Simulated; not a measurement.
# AlFe3B: energies, forces and stress near the listed structure

Aim: see how energy, forces, stress and gap of AlFe3B answer to further strains and shifts, swapped elements, other functionals. Nothing is relaxed unless a step says so.

Method: DFT PBE, scalar-relativistic, plane waves, PAW.

## Step 1: The system as given

It takes space group Pm-3m (No. 221, cubic). Conventional cell: a = 3.822 Å, b = 3.822 Å, c = 3.822 Å, α = 90.00°, β = 90.00°, γ = 90.00°. Around Al (site symmetry m-3m) lie 12 Fe at 2.70 Å. Fe (site symmetry 4/mmm) has 2 B at 1.91 Å as nearest neighbours. Around B (site symmetry m-3m) lie 6 Fe at 1.91 Å.

As a file:

```xyz
5
Lattice="3.8223 0.0000 0.0000 0.0000 3.8223 0.0000 0.0000 0.0000 3.8223" Properties=species:S:1:pos:R:3 pbc="T T T"
Al    1.9112    1.9112    1.9112
Fe    1.9112    0.0000    0.0000
Fe    0.0000    1.9112    0.0000
Fe    0.0000    0.0000    1.9112
B     0.0000    0.0000    0.0000
```

The structure comes from the Materials Project (structure only).

## Step 2: One element swapped, cell strained: Fe → Co, first probe

The change: Co takes all sites of Fe, and lengths are scaled by 0.982 as a first guess of the size; strain xx, yy, zz, yz, xz, xy = -3.3, -3.3, -3.3, +0.0, +0.0, +0.0 %.

Contents of input.yaml:

```yaml
crystal:
  lattice:
    - [3.6284134298, 0.0, 0.0]
    - [0.0, 3.6284134298, 0.0]
    - [0.0, 0.0, 3.6284134298]
  atoms:
    - { symbol: Al, position: [0.5, 0.5, 0.5] }
    - { symbol: Co, position: [0.5, 0.0, 0.0], spin: 3.0 }
    - { symbol: Co, position: [0.0, 0.5, 0.0], spin: 3.0 }
    - { symbol: Co, position: [0.0, 0.0, 0.5], spin: 3.0 }
    - { symbol: B, position: [0.0, 0.0, 0.0] }
basis:
  ecutwfc: 420
kpoints:
  mp_grid: { grid: [6, 6, 6] }
hamiltonian:
  xc: pbe
scf:
  occupations: { method: gaussian, width: 0.1 }
  lower_state_search: "off"
output:
  forces: true
  stress: true
  eigenvalues: true
  populations: true
magnetization:
  spin_polarized: true
```

On the command line:

```console
dft run input.yaml --threads 1 --pin off --max-ram 2560MiB --backend cpu --events-out ev --progress --plain --runs-dir out
```

What it wrote, cut to the lines that bear on the results:

```text
Warning: RAYON_NUM_THREADS=1 ignored (pool sized by the plan → 1); use --threads N
[...]
Pseudopotentials: kind: paw
Pseudopotential: Al, paw, valence charge 3, recommended cutoff 420 eV (normal), Al.paw
Pseudopotential: Co, paw, valence charge 17, recommended cutoff 420 eV (normal), Co.paw
Pseudopotential: B, paw, valence charge 3, recommended cutoff 420 eV (normal), B.paw
Functional definition: PBE
[...]
Crystal: 5 atoms, lattice volume = 47.769 Å³
Basis set: ecut = 420 eV, 925 PW (Γ), exchange–correlation on 50×50×50 points (8 copies of the dense FFT grid, shifted against one another)
Bands: 40, of which v1, the nominal top of the filled ones, is band 29 counted from 1 (28 counted from 0)
Symmetry: 48 space group operations
[...]
  atom   1  Al     0.00000000    -0.00000000    -0.00000000
  atom   2  Co     0.00000000    -0.00000000     0.00000000
  atom   3  Co     0.00000000     0.00000000     0.00000000
  atom   4  Co     0.00000000     0.00000000    -0.00000000
  atom   5  B      0.00000000     0.00000000     0.00000000
[...]
--- Stress (GPa, compression-positive) ---
       28.233754       0.000000       0.000000
        0.000000      28.233754       0.000000
        0.000000       0.000000      28.233754
  P = ⅓ Tr σ = 28.2338 GPa (282.338 kbar)
--- Band table (eV; the first three rows and the last of 40) ---
[...]
--- Löwdin populations: 5 sites ---
  site symbol       q [e]    m [muB]
     0     Al      3.2784    -0.0720
     1     Co     16.4675     0.3947
     2     Co     16.4675     0.3947
     3     Co     16.4675     0.3947
     4      B      3.9118    -0.0686
  spilling = 0.007143 (of n_electrons = 57.000000)
```

Run time: 14 s. Hardware: 1 thread of an x86-64 CPU, shared host; peak memory 0.38 GiB.

By site:

```csv
atom,moment in the atom's sphere (μB),Löwdin electrons
Al1,-0.03,3.28
Co2,0.36,16.47
Co3,0.36,16.47
Co4,0.36,16.47
B5,-0.03,3.91
```

The Löwdin counts miss 0.41 of the 57 electrons, which the atomic orbitals do not span, so they are no charges.

## Step 3: One element swapped, cell strained: Fe → Co

Contents of input.yaml:

```yaml
crystal:
  lattice:
    - [3.6284134298, 0.0, 0.0]
    - [0.0, 3.6284134298, 0.0]
    - [0.0, 0.0, 3.6284134298]
  atoms:
    - { symbol: Al, position: [0.5, 0.5, 0.5] }
    - { symbol: Co, position: [0.5, 0.0, 0.0], spin: 0.4 }
    - { symbol: Co, position: [0.0, 0.5, 0.0], spin: 0.4 }
    - { symbol: Co, position: [0.0, 0.0, 0.5], spin: 0.4 }
    - { symbol: B, position: [0.0, 0.0, 0.0] }
basis:
  ecutwfc: 420
kpoints:
  mp_grid: { grid: [10, 10, 10] }
hamiltonian:
  xc: pbe
scf:
  occupations: { method: gaussian, width: 0.1 }
output:
  forces: true
  stress: true
  eigenvalues: true
  populations: true
magnetization:
  spin_polarized: true
```

On the command line:

```console
dft run input.yaml --threads 1 --pin off --max-ram 2560MiB --backend cpu --events-out ev --progress --plain --runs-dir out
```

What it wrote, cut to the lines that bear on the results:

```text
Warning: RAYON_NUM_THREADS=1 ignored (pool sized by the plan → 1); use --threads N
[...]
[... 5 set-up lines as earlier in the session ...]
[...]
Crystal: 5 atoms, lattice volume = 47.769 Å³
[...]
       28.193628       0.000000       0.000000
        0.000000      28.193628       0.000000
        0.000000       0.000000      28.193628
  P = ⅓ Tr σ = 28.1936 GPa (281.936 kbar)
--- Band table (eV; the first three rows and the last of 112) ---
[...]
--- Löwdin populations: 5 sites ---
  site symbol       q [e]    m [muB]
     0     Al      3.2780    -0.0695
     1     Co     16.4677     0.3804
     2     Co     16.4677     0.3804
     3     Co     16.4677     0.3804
     4      B      3.9120    -0.0661
  spilling = 0.007141 (of n_electrons = 57.000000)
```

Wall time 37 s (1 thread of an x86-64 CPU, shared host); peak memory 0.48 GiB.

By site:

```csv
atom,moment in the atom's sphere (μB),Löwdin electrons
Al1,-0.03,3.28
Co2,0.35,16.47
Co3,0.35,16.47
Co4,0.35,16.47
B5,-0.03,3.91
```

The Löwdin counts miss 0.41 of the 57 electrons, which the atomic orbitals do not span, so they are no charges.

## Step 4: A change within a subgroup

Against the listed cell: strain xx, yy, zz, yz, xz, xy = -0.5, +1.0, -0.5, +0.0, +0.0, +0.0 %.

Contents of input.yaml:

```yaml
crystal:
  lattice:
    - [3.8021401398, 0.0, 0.0]
    - [0.0, 3.8594749698, 0.0]
    - [0.0, 0.0, 3.8021401398]
  atoms:
    - { symbol: Al, position: [0.5, 0.5, 0.5] }
    - { symbol: Fe, position: [0.5, 0.0, 0.0], spin: 4.0 }
    - { symbol: Fe, position: [0.0, 0.5, 0.0], spin: 4.0 }
    - { symbol: Fe, position: [0.0, 0.0, 0.5], spin: 4.0 }
    - { symbol: B, position: [0.0, 0.0, 0.0] }
basis:
  ecutwfc: 420
kpoints:
  mp_grid: { grid: [8, 8, 8] }
hamiltonian:
  xc: pbe
scf:
  occupations: { method: gaussian, width: 0.1 }
output:
  forces: true
  stress: true
  eigenvalues: true
  populations: true
  write_density: true
  write_potential: true
  elf: true
  volumetric_format: npy
magnetization:
  spin_polarized: true
```

On the command line:

```console
dft run input.yaml --threads 1 --pin off --max-ram 2560MiB --backend cpu --events-out ev --progress --plain --runs-dir out
```

What it wrote:

```text
Warning: RAYON_NUM_THREADS=1 ignored (pool sized by the plan → 1); use --threads N
Engine: dft, x86_64-unknown-linux-gnu
[... 2 set-up lines as earlier in the session ...]
Pseudopotential: Fe, paw, valence charge 16, recommended cutoff 420 eV (normal), Fe.paw
[... 2 set-up lines as earlier in the session ...]
  parameter kappa = 0.804
  parameter beta = 0.06672455060314922
  exchange = pbe_x(kappa = kappa, mu = beta*pi^2/3)
  correlation = pbe_c(beta = beta)
Crystal: 5 atoms, lattice volume = 55.794 Å³
Basis set: ecut = 420 eV, 1069 PW (Γ), exchange–correlation on 54×54×54 points (8 copies of the dense FFT grid, shifted against one another)
Bands: 40, of which v1, the nominal top of the filled ones, is band 27 counted from 1 (26 counted from 0)
Symmetry: 16 space group operations
Space group: P4/mmm (ITA 123), of the structure as read, at distance tolerance 3.8e-5 Å
Magnetic group: BNS 123.339 (UNI 999), of the structure as read, at distance tolerance 3.8e-5 Å
k-points: 75 of 512
Non-local potential: Al, projectors of the file, l = 0: 2, l = 1: 2, l = 2: 1
Non-local potential: Fe, projectors of the file, l = 0: 3, l = 1: 2, l = 2: 3, l = 3: 1
Non-local potential: B, projectors of the file, l = 0: 2, l = 1: 2, l = 2: 1
PAW form: soft (Blöchl's): semilocal exchange-correlation on the pseudo side does not see the compensation charge
PAW one-centre angular grid: Al, 110 points (default); XC on 64 Gauss nodes
PAW one-centre angular grid: Fe, 590 points (default); XC on 64 Gauss nodes
PAW one-centre angular grid: B, 110 points (default); XC on 64 Gauss nodes
Initial density: superposition of atomic densities (chi_scale 0.1, normalization cell)
Starting moments: Σ|m| = 12 μB on 3 of 5 sites
Initial wavefunctions: pseudopotential atomic-orbital guess
Functional: x = pbe(κ = 0.804, μ = 0.2195149727645171), c = pbe(β = 0.06672455060314922)
SCF iter   1: F=—  HF=-14139.898932 eV  |F-HF|=—  |Δ(HF+E_count)|=         —  Δρ=2.29e-1 (↑2.29e-1 ↓1.21e-1)  dr2=1.45e1  dr2_m=1.41e1  M=5.324 μB ∫|m|=6.040 μB  β_m=0.30  ethr=3.10e-3  ⟨swp⟩=7.2  Hψ=23357  notcnv=0  defer=11
Mixer restart at iter 1: flushing history
preconditioner: auto → Kerker (q_TF=auto, 2.713 Å⁻¹)  [metal: Δε(μ)=0.004 eV  Ē_g=8.696 eV  σ=0.100 eV  W_gap=0.02  n_scr=18 (ndim 8)  ℏωp=27.2 eV  f_vac=0.000  D(μ)=5.90/eV (n_scr^D=80)]
spin=Collinear: Kerker preconditioning applied to the charge; magnetization (m = ρ↑ − ρ↓) channel mixes plain (no charge-response kernel on spin).
SCF iter   2: F=—  HF=-14134.742637 eV  |F-HF|=—  |Δ(HF+E_count)|=    5.16e0  Δρ=1.09e-1 (↑1.09e-1 ↓9.42e-2)  dr2=4.12e0  dr2_m=4.87e0  M=5.803 μB ∫|m|=6.570 μB  β_m=0.46  ethr=3.10e-3  ⟨swp⟩=3.1  Hψ=11830  notcnv=0  defer=563
SCF iter   3: F=—  HF=-14135.417408 eV  |F-HF|=—  |Δ(HF+E_count)|=   6.75e-1  Δρ=7.61e-2 (↑7.61e-2 ↓7.26e-2)  dr2=7.90e-1  dr2_m=2.74e0  M=4.575 μB ∫|m|=5.479 μB  β_m=0.66  ethr=3.10e-3  ⟨swp⟩=2.8  Hψ=10517  notcnv=0  defer=571
SCF iter   4: F=—  HF=-14135.674861 eV  |F-HF|=—  |Δ(HF+E_count)|=   2.57e-1  Δρ=1.08e-2 (↑1.08e-2 ↓6.80e-3)  dr2=1.98e-1  dr2_m=1.12e-2  M=4.093 μB ∫|m|=4.978 μB  β_m=0.72  ethr=1.46e-3  ⟨swp⟩=2.7  Hψ=9929  notcnv=0  defer=571
SCF iter   5: F=—  HF=-14135.622236 eV  |F-HF|=—  |Δ(HF+E_count)|=         —  Δρ=5.71e-3 (↑5.01e-3 ↓5.71e-3)  dr2=6.76e-2  dr2_m=1.55e-3  M=4.099 μB ∫|m|=4.956 μB  β_m=0.72  ethr=3.67e-4  ⟨swp⟩=2.3  Hψ=10092  notcnv=0  defer=674
Mixer restart at iter 5: flushing history
SCF iter   6: F=—  HF=-14135.623567 eV  |F-HF|=—  |Δ(HF+E_count)|=   1.33e-3  Δρ=7.66e-3 (↑7.66e-3 ↓4.35e-3)  dr2=5.47e-2  dr2_m=1.60e-3  M=4.097 μB ∫|m|=4.943 μB  β_m=0.60  ethr=1.25e-4  ⟨swp⟩=2.1  Hψ=10269  notcnv=0  defer=674
SCF iter   7: F=—  HF=-14135.619324 eV  |F-HF|=—  |Δ(HF+E_count)|=   4.24e-3  Δρ=2.00e-3 (↑2.00e-3 ↓1.67e-3)  dr2=7.38e-3  dr2_m=1.87e-4  M=4.099 μB ∫|m|=4.948 μB  β_m=0.77  ethr=1.01e-4  ⟨swp⟩=2.1  Hψ=10423  notcnv=0  defer=669
SCF iter   8: F=—  HF=-14135.620666 eV  |F-HF|=—  |Δ(HF+E_count)|=   1.34e-3  Δρ=1.07e-3 (↑1.07e-3 ↓5.72e-4)  dr2=8.80e-4  dr2_m=4.12e-5  M=4.103 μB ∫|m|=4.951 μB  β_m=0.72  ethr=1.37e-5  ⟨swp⟩=2.2  Hψ=9973  notcnv=0  defer=666
SCF iter   9: F=—  HF=-14135.620469 eV  |F-HF|=—  |Δ(HF+E_count)|=   1.96e-4  Δρ=3.98e-4 (↑3.77e-4 ↓3.98e-4)  dr2=2.74e-4  dr2_m=1.47e-6  M=4.102 μB ∫|m|=4.949 μB  β_m=0.67  ethr=1.63e-6  ⟨swp⟩=2.0  Hψ=9651  notcnv=0  defer=666
SCF iter  10: F=—  HF=-14135.620428 eV  |F-HF|=—  |Δ(HF+E_count)|=   4.14e-5  Δρ=1.50e-4 (↑1.50e-4 ↓1.17e-4)  dr2=3.38e-5  dr2_m=7.22e-7  M=4.102 μB ∫|m|=4.951 μB  β_m=0.83  ethr=5.08e-7  ⟨swp⟩=2.2  Hψ=8234  notcnv=0  defer=666
SCF iter  11: F=—  HF=-14135.620407 eV  |F-HF|=—  |Δ(HF+E_count)|=   2.11e-5  Δρ=5.96e-5 (↑5.57e-5 ↓5.96e-5)  dr2=6.59e-6  dr2_m=1.73e-7  M=4.102 μB ∫|m|=4.951 μB  β_m=0.92  ethr=6.27e-8  ⟨swp⟩=1.7  Hψ=6275  notcnv=0  defer=666
SCF iter  12: F=—  HF=-14135.620405 eV  |F-HF|=—  |Δ(HF+E_count)|=   1.52e-6  Δρ=2.35e-5 (↑1.50e-5 ↓2.35e-5)  dr2=7.46e-7  dr2_m=3.51e-8  M=4.102 μB ∫|m|=4.951 μB  β_m=0.96  ethr=1.22e-8  ⟨swp⟩=2.1  Hψ=7796  notcnv=0  defer=666
SCF iter  13: F=—  HF=-14135.620405 eV  |F-HF|=—  |Δ(HF+E_count)|=   8.78e-8  Δρ=1.52e-5 (↑6.64e-6 ↓1.52e-5)  dr2=2.58e-7  dr2_m=1.28e-8  M=4.102 μB ∫|m|=4.951 μB  β_m=0.98  ethr=1.38e-9  ⟨swp⟩=1.8  Hψ=6178  notcnv=0  defer=666
SCF iter  14: F=—  HF=-14135.620405 eV  |F-HF|=—  |Δ(HF+E_count)|=   2.38e-8  Δρ=3.29e-6 (↑3.29e-6 ↓2.90e-6)  dr2=1.69e-8  dr2_m=1.26e-10  M=4.102 μB ∫|m|=4.951 μB  β_m=0.99  ethr=4.77e-10  ⟨swp⟩=1.8  Hψ=6885  notcnv=0  defer=666
SCF iter  15: F=-14135.620405 eV  HF=-14135.620405 eV  |F-HF|=4.89e-8  |Δ(HF+E_count)|=   2.42e-9  Δρ=6.52e-6 (↑2.66e-6 ↓6.52e-6)  dr2=5.18e-8  dr2_m=2.25e-9  M=4.102 μB ∫|m|=4.951 μB  ethr=3.13e-11  ⟨swp⟩=11.5  Hψ=36788  notcnv=0
SCF 1 converged in 15 iterations: F = -14135.620405 eV  dr2 = 5.18e-8
SCF converged after 15 iterations
Magnetization: 4.1023 μB (29.0511 up, 24.9489 down)
Absolute magnetization: 4.9516 μB (∫|ρ↑−ρ↓|, with the PAW one-centre terms)
Spin contamination: 0.1016 ħ² per cell (⟨S²⟩ above its minimum at these occupations)
Per-site moments (μB) at R_I (Å): [(-0.11253425732523203, 1.109014118798086), (1.3716343140824945, 0.78419140383375), (1.3947539136961795, 0.7960167125212501), (1.3716343140824954, 0.78419140383375), (-0.10795298670448164, 0.78419140383375)]
Free energy (F): -14135.620405 eV
Harris-Foulkes:  -14135.620405 eV  (|F-HF|=4.89e-8)
Internal energy: -14135.601053 eV  (E = F + TS)
E sigma→0 (E₀):  -14135.610729 eV
Entropy (-TS):   -0.019352 eV (-3.870 meV/atom)
Fermi energy:    14.765388 eV
--- Per-component energies (eV) ---
  E_band       = -766.110633
  E_kinetic    = 1134.044490
  E_local      = -8028.113472  (includes V_loc(G=0)·N_el)
  E_nonlocal   = 671.063254
  E_hartree    = 3440.604725
  E_xc         = -428.687350
  E_vxc        = -526.742071  (∫ρ·V_xc dr)
  E_paw        = -4641.473340  (= ΣΔE_a)
  E_vpaw       = -897.581349  (= ΣTr[D̂ρ^β])
  E_aug_tail   = 0.002778  (compensation charges beyond the density's cutoff)
  E_ewald      = -6283.042138
  E_smearing   = -0.019352  (= −TS)
  E_closure    = -0.000000  (closes the sum)
  Σ components = -14135.620405   (vs F -14135.620405, Δ=0.00e0)
--- Forces (eV/Å), atoms counted from 1 ---
  atom   1  Al     0.00000000     0.00000000     0.00000000
  atom   2  Fe     0.00000000     0.00000000     0.00000000
  atom   3  Fe    -0.00000000     0.00000000     0.00000000
  atom   4  Fe     0.00000000     0.00000000     0.00000000
  atom   5  B     -0.00000000     0.00000000     0.00000000
  max |Σ_I F_I| component: 5.96e-29 eV/Å
--- Stress (GPa, compression-positive) ---
        0.576487       0.000000       0.000000
        0.000000      -4.298298       0.000000
        0.000000       0.000000       0.576487
  P = ⅓ Tr σ = -1.0484 GPa (-10.484 kbar)
--- Band table (eV; the first three rows and the last of 150) ---
  k-point 0 ↑: bands = ["-72.9431", "-72.9126", "-72.9074", "-39.0869", "-39.0869", "-39.0867", "-39.0398", "-39.0377", "-39.0377", "-38.8569", "-38.8569", "-38.8434", "3.9544", "8.0497", "11.2400", "11.2400", "11.2434", "11.4157", "11.4476", "12.8438", "13.0568", "13.0568", "13.1448", "13.1640", "13.1640", "13.7417", "13.7670", "14.5032", "14.5699", "14.5699", "14.6283", "19.2921", "19.4427", "19.5281", "19.5281", "20.2790", "20.4556", "26.6243", "26.7876", "26.7876"]
  k-point 1 ↑: bands = ["-72.9419", "-72.9135", "-72.9076", "-39.0843", "-39.0842", "-39.0836", "-39.0406", "-39.0387", "-39.0379", "-38.8604", "-38.8588", "-38.8449", "4.1038", "8.1112", "11.2355", "11.2361", "11.2461", "11.2812", "11.5318", "12.4815", "12.4834", "12.6179", "13.1170", "13.3439", "13.3700", "13.7513", "13.8177", "14.4370", "14.5700", "14.8391", "14.9236", "18.9818", "19.5116", "19.6088", "19.7899", "20.3557", "21.2396", "25.4467", "25.6006", "25.9320"]
  k-point 2 ↑: bands = ["-72.9387", "-72.9164", "-72.9079", "-39.0778", "-39.0766", "-39.0753", "-39.0433", "-39.0417", "-39.0383", "-38.8691", "-38.8633", "-38.8487", "4.5333", "8.1824", "10.5470", "11.2353", "11.2636", "11.3907", "11.8259", "11.8879", "12.0326", "12.1455", "12.9934", "13.3891", "13.3900", "13.5212", "13.7594", "14.2476", "14.5704", "15.5111", "15.6233", "18.8301", "19.5770", "19.7122", "19.9887", "20.4331", "23.0752", "24.3040", "24.4110", "24.5026"]
  k-point 74 ↓: bands = ["-71.1929", "-71.1929", "-71.1678", "-37.6764", "-37.4654", "-37.4360", "-37.2556", "-37.2453", "-37.2453", "-37.1193", "-37.1185", "-37.1185", "8.4792", "9.1283", "9.1313", "9.1313", "9.6911", "12.6835", "12.6835", "12.7264", "13.7529", "13.7529", "13.8806", "14.0069", "14.0069", "14.0847", "15.3906", "15.4659", "15.9793", "16.0036", "16.0036", "18.1819", "18.2833", "18.3122", "18.3122", "26.9923", "27.2253", "27.2253", "30.1749", "30.2806"]
--- Löwdin populations: 5 sites ---
  site symbol       q [e]    m [muB]
     0     Al      3.3700    -0.2721
     1     Fe     15.4878     1.5432
     2     Fe     15.4843     1.5592
     3     Fe     15.4878     1.5432
     4      B      3.7893    -0.2210
  spilling = 0.007053 (of n_electrons = 54.000000)
```

It took 71 s on 1 thread of an x86-64 CPU, shared host; peak memory 0.58 GiB.

By site:

```csv
atom,moment in the atom's sphere (μB),Löwdin electrons
Al1,-0.11,3.37
Fe2,1.37,15.49
Fe3,1.39,15.48
Fe4,1.37,15.49
B5,-0.11,3.79
```

The Löwdin counts miss 0.38 of the 54 electrons, which the atomic orbitals do not span, so they are no charges.

Density in a lattice plane of the grid's cell (edges 3.80 and 3.80 Å, at 0.000 of the third edge), which holds Fe and B.

Ten even steps from ' ' (0.14 e/Å³) to '@' (35.56 e/Å³):
```
                  ::==**##**==::                
                  ..::------::..                
                      ......                    
                                                
                                                
                                                
....                                          ..
----::..                                  ..::--
##**==::                                  ::==**
@@%%++::..                              ..::++%%
##**==::                                  ::==**
----::..                                  ..::--
....                                          ..
                                                
                                                
                                                
                      ......                    
                  ..::------::..                
                  ::==**##**==::                
                ..::++%%@@%%++::..              
```
Columns run along the first of these edges and rows up along the second, over one cell in 24 and 20 even steps from the bottom left corner. Atoms in the plane (fractional): Fe at (0.50, 0.00), Fe at (0.00, 0.50), B at (0.00, 0.00).

ELF in the same plane.

Ten even steps from ' ' (0.01) to '@' (0.89):
```
    ::==**++----==++##%%@@%%##++==----++**==::  
::--==****++--::--==**######**==--::--++****==--
****####**++--::::::==++++++==::::::--++**####**
**********++==::....::------::....::==++********
----------====--::..............::--====--------
----::::::::------::::::..::::::------::::::::--
++====::::..::--------::::::--------::..::::====
####**==--::..::::--------------::::..::--==**##
@@%%##**==::..::::::----------::::::..::==**##%%
@@@@%%**==--....::::----------::::....--==**%%@@
@@%%##**==::..::::::----------::::::..::==**##%%
####**==--::..::::--------------::::..::--==**##
++====::::..::--------::::::--------::..::::====
----::::::::------::::::..::::::------::::::::--
----------====--::..............::--====--------
**********++==::....::------::....::==++********
****####**++--::::::==++++++==::::::--++**####**
::--==****++--::--==**######**==--::--++****==--
    ::==**++----==++##%%@@%%##++==----++**==::  
    ..==**++----==**%%@@@@@@%%**==----++**==..  
```
Columns run along the first of these edges and rows up along the second, over one cell in 24 and 20 even steps from the bottom left corner. Atoms in the plane (fractional): Fe at (0.50, 0.00), Fe at (0.00, 0.50), B at (0.00, 0.00).

Both are smooth fields of the valence electrons: close to the nuclei they are not physical.

Spin density (up less down) in a lattice plane of the grid's cell (edges 3.80 and 3.80 Å, at 0.000 of the third edge), which holds Fe and B.

Ten even steps from '0' (-0.05 e/Å³) to '9' (3.94 e/Å³):
```
000000000135753100000000
000000000113331100000000
000000000001110000000000
000000000000000000000000
000000000000000000000000
000000000000000000000000
000000000000000000000000
221100000000000000000112
653200000000000000000235
985210000000000000001258
653200000000000000000235
221100000000000000000112
000000000000000000000000
000000000000000000000000
000000000000000000000000
000000000000000000000000
000000000001110000000000
000000000113331100000000
000000000135753100000000
000000000137973100000000
```
Columns run along the first of these edges and rows up along the second, over one cell in 24 and 20 even steps from the bottom left corner. Atoms in the plane (fractional): Fe at (0.50, 0.00), Fe at (0.00, 0.50), B at (0.00, 0.00).

Maxima of ELF outside the ion cores: 0.67 beside B, off the lines to its neighbours, 0.8 Å from B; 0.58 beside Al, off the lines to its neighbours, 1.1 Å from Al.

(Part 1 of 2 ends here.)
